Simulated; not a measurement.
# H₅OPSSi: single points with varied inputs, part 2 of 2

Gaussian basis; the settings change from run to run.

**9. wB97M-V/aug-cc-pVTZ**

Set apart from the defaults: atoms shaken by 0.15 Å.

The input, in.yaml:

```yaml
crystal:
  periodic: [false, false, false]
  atoms:
    - {symbol: O, position_ang: [-0.350733, 1.255308, -1.765706]}
    - {symbol: P, position_ang: [-0.661243, 0.050774, -0.713970]}
    - {symbol: Si, position_ang: [0.990022, -0.990761, 0.534112]}
    - {symbol: S, position_ang: [-1.434447, 0.654571, 1.230740]}
    - {symbol: H, position_ang: [0.427733, 1.868195, -1.081705]}
    - {symbol: H, position_ang: [1.810193, 0.116141, 1.035404]}
    - {symbol: H, position_ang: [2.010486, -1.415128, -1.180774]}
    - {symbol: H, position_ang: [0.897781, -1.918063, 1.087746]}
    - {symbol: H, position_ang: [-2.752308, 0.659385, 0.754420]}
basis:
  gaussian: {orbitals: aug-cc-pVTZ}
hamiltonian: {xc: {name: wB97M-V}}
output: {forces: true}
```

The run is started by

```bash
$ dft run in.yaml --threads 2 --pin off --events-out ev --progress --plain --max-ram 4352MiB
```

The log of the run:

```text
Functional definition: wB97M-V
  name "wB97M-V"
  cite "Mardirossian & Head-Gordon, J. Chem. Phys. 144, 214110 (2016) doi:10.1063/1.4952647"
  cite "Becke, J. Chem. Phys. 107, 8554 (1997) doi:10.1063/1.475007"
  cite "Vydrov & Van Voorhis, J. Chem. Phys. 133, 244103 (2010) doi:10.1063/1.3521275"
  # Of w^i u^j: cxij and so on, Table III.
  parameter omega = 0.3/bohr
  parameter cx = 0.15
  parameter cx01 = 1.007
  parameter cx10 = 0.259
  parameter css00 = 0.443
  parameter css04 = -1.437
  parameter css10 = -4.535
  parameter css20 = -3.390
  parameter css43 = 4.278
  parameter cos00 = 1.000
  parameter cos10 = 1.358
  parameter cos20 = 2.924
  parameter cos21 = -8.812
  parameter cos60 = -1.390
  parameter cos61 = 9.142
  parameter b = 6.0
  parameter c = 0.01
  gx(w, u) = 1 - cx + cx01*u + cx10*w
  gss(w, u) = css00 + css04*u^4 + css10*w + css20*w^2 + css43*w^4*u^3
  gos(w, u) = cos00 + cos10*w + (cos20 + cos21*u)*w^2 + (cos60 + cos61*u)*w^6
  exchange = spin_sum(e_x_unif_sr(omega)*gx(b97_w, b97_u_x)) + cx*exact_x_sr(omega) + exact_x_lr(omega)
  correlation = spin_sum(e_c_pw_mod_same_spin*gss(b97_w, b97_u_same))
      + integral(e_c_pw_mod_opposite_spin*gos(b97_w_opposite, b97_u_opposite)) + vv10(b, c)
1547 factors; their error is unknown
502 factors; integrals over basis functions are off by at most 2.9e-5 eV
mean field evaluation 1: about -30121.3766 eV, gradient 4.1e1 eV
mean field evaluation 2: about -30119.1807 eV, gradient 5.7e1 eV
mean field evaluation 4: about -30124.6139 eV, gradient 1.8e0 eV
mean field evaluation 8: about -30124.6285 eV, gradient 6.9e-2 eV
mean field evaluation 16: about -30124.6760 eV, gradient 7.0e-4 eV
mean field -30124.67603492 eV, -1107.0614250447 hartree, gradient 8.1e-5 eV, S^2 0.000000; 0 other end points of the search recorded, 0 dependent functions left out
the calculation of the forces begins
reference -30124.67613432 eV, -1107.0614286974 hartree; 29, 29 occupied and 282, 282 virtual orbitals, 1547 factors
Total energy: -30124.67613432 eV, -1107.0614286974 hartree
Atom 0 at    -0.350733     1.255308    -1.765706 Å, force     4.749484     3.295209     4.490783 eV/Å
Atom 1 at    -0.661243     0.050774    -0.713970 Å, force    -2.137836    -2.805770     0.643766 eV/Å
Atom 2 at     0.990022    -0.990761     0.534112 Å, force     3.874313    16.386534   -13.891687 eV/Å
Atom 3 at    -1.434447     0.654571     1.230740 Å, force    -1.115132     0.388724    -1.276666 eV/Å
Atom 4 at     0.427733     1.868195    -1.081705 Å, force    -3.276723    -2.004491    -3.676750 eV/Å
Atom 5 at     1.810193     0.116141     1.035404 Å, force     0.264212    -0.058268     0.621494 eV/Å
Atom 6 at     2.010486    -1.415128    -1.180774 Å, force    -1.341527     0.430043     2.759903 eV/Å
Atom 7 at     0.897781    -1.918063     1.087746 Å, force    -2.112691   -15.732008     9.593801 eV/Å
Atom 8 at    -2.752308     0.659385     0.754420 Å, force     1.095899     0.100026     0.735356 eV/Å
Dipole moment:    -0.016128     0.122545     0.421556 e Å
```

It took 24 s on 2 threads of AMD EPYC 9R14, shared host; peak memory 1.6 GiB.

Largest force 21.829 eV/Å, dipole 2.11 D.

**10. PBE0/x2c-TZVPPall**

This run has atoms shaken by 0.08 Å.

The input, in.yaml:

```yaml
crystal:
  periodic: [false, false, false]
  atoms:
    - {symbol: O, position_ang: [-0.400189, 1.037223, -1.631552]}
    - {symbol: P, position_ang: [-0.922785, -0.061333, -0.645253]}
    - {symbol: Si, position_ang: [1.036197, -0.871067, 0.241169]}
    - {symbol: S, position_ang: [-1.478206, 0.726299, 1.035125]}
    - {symbol: H, position_ang: [0.185432, 1.747221, -1.360220]}
    - {symbol: H, position_ang: [1.657116, 0.171142, 0.762363]}
    - {symbol: H, position_ang: [1.803437, -1.444606, -1.117486]}
    - {symbol: H, position_ang: [0.891459, -2.110117, 1.062786]}
    - {symbol: H, position_ang: [-2.817351, 0.795731, 0.879236]}
basis:
  gaussian: {orbitals: x2c-TZVPPall}
hamiltonian: {xc: {name: PBE0}}
output: {forces: true}
```

Launched as before.

The log of the run:

```text
Functional definition: PBE0
  name "PBE0"
  cite "Adamo & Barone, J. Chem. Phys. 110, 6158 (1999) doi:10.1063/1.478522"
  cite "Perdew, Burke & Ernzerhof, Phys. Rev. Lett. 77, 3865 (1996) doi:10.1103/PhysRevLett.77.3865"
  parent pbe
  parameter a = 0.25
  parameter kappa = 0.804
  parameter beta = 0.06672455060314922
  exchange = (1 - a)*pbe_x(kappa = kappa, mu = beta*pi^2/3) + a*exact_x
  correlation = pbe_c(beta = beta)
1357 factors; their error is unknown
mean field evaluation 1: about -30185.3180 eV, gradient 4.8e1 eV
mean field evaluation 2: about -30178.7152 eV, gradient 7.7e1 eV
mean field evaluation 4: about -30189.0123 eV, gradient 3.0e0 eV
mean field evaluation 8: about -30189.0332 eV, gradient 4.3e-2 eV
mean field evaluation 16: about -30189.0984 eV, gradient 4.5e-5 eV
mean field -30189.09841610 eV, -1109.4289038859 hartree, gradient 4.5e-5 eV, S^2 0.000000; 0 other end points of the search recorded, 0 dependent functions left out
the calculation of the forces begins
reference -30189.09844685 eV, -1109.4289050157 hartree; 29, 29 occupied and 198, 198 virtual orbitals, 1357 factors
Total energy: -30189.09844685 eV, -1109.4289050157 hartree
Relativity: scalar
Atom 0 at    -0.400189     1.037223    -1.631552 Å, force     0.716508     1.966924    -1.848693 eV/Å
Atom 1 at    -0.922785    -0.061333    -0.645253 Å, force     0.219302    -3.840061    -1.392045 eV/Å
Atom 2 at     1.036197    -0.871067     0.241169 Å, force    -1.451247    -4.242782    -4.031999 eV/Å
Atom 3 at    -1.478206     0.726299     1.035125 Å, force    -0.988717     1.665491     3.374618 eV/Å
Atom 4 at     0.185432     1.747221    -1.360220 Å, force     0.053752    -0.023819     0.225169 eV/Å
Atom 5 at     1.657116     0.171142     0.762363 Å, force     2.273414     3.123672     1.893068 eV/Å
Atom 6 at     1.803437    -1.444606    -1.117486 Å, force    -0.758474     0.917216     1.732038 eV/Å
Atom 7 at     0.891459    -2.110117     1.062786 Å, force    -0.074085     0.408532     0.196196 eV/Å
Atom 8 at    -2.817351     0.795731     0.879236 Å, force     0.009546     0.024826    -0.148351 eV/Å
Dipole moment:     0.086242     0.265909     0.197618 e Å
```

Wall time 4.6 s (2 threads of AMD EPYC 9R14, shared host); peak memory 0.65 GiB.

Largest force 6.030 eV/Å, dipole 1.64 D.

**11. All runs side by side**

```
                level  charge  multiplicity  geometry  functions  energy (eV)   time
  r2SCAN0/aug-cc-pVTZ       0             3   relaxed        311   -30187.112   96 s
    B97M-V/def2-mTZVP       0             1   relaxed        105   -30124.123    5 s
B2GP-PLYP/aug-cc-pVTZ       0             3   relaxed        311   -30175.401   78 s
   revPBE0/cc-pVTZ-DK       0             1   relaxed        202   -30197.187  2.7 s
      B97/def2-mTZVPP       0             1    shaken        130   -30127.759  4.5 s
       r2SCANh/6-31G*       0             1   relaxed         82   -30125.635    8 s
      r2SCAN/def2-SVP       0             1   relaxed         93   -30117.222  1.4 s
  wB97M-V/aug-cc-pVTZ       0             1    shaken        311   -30124.676   24 s
    PBE0/x2c-TZVPPall       0             1    shaken        227   -30189.098  4.6 s
```

**12. Results**

This closing draws on all 2 parts.

| quantity | value |
| --- | --- |
| runs | 9 |
| quickest | r2SCAN/def2-SVP, 1.4 s |
| slowest | r2SCAN0/aug-cc-pVTZ, 96 s |
| spread of total energies, same state and geometry | 80.0 eV |
| dipole, same state and geometry | 0.86 to 0.91 D |

**Reading.** r2SCAN0/aug-cc-pVTZ took 71 times as long as r2SCAN/def2-SVP. The jobs differ in tasks and options as well as level. Total energies at one charge and spin differ by 80 eV between levels, so only differences within one level mean anything. Some of these runs are scalar-relativistic and others not, which shifts the totals of all-electron atoms past neon by eV; core potentials, where a basis has them, take the core out of the total altogether. At the PBE0-D4/def2-TZVP geometry and in the same state, runs without warnings or point charges leave forces up to 0.71 eV/Å (r2SCAN/def2-SVP), against 21.8 eV/Å where the atoms were moved.
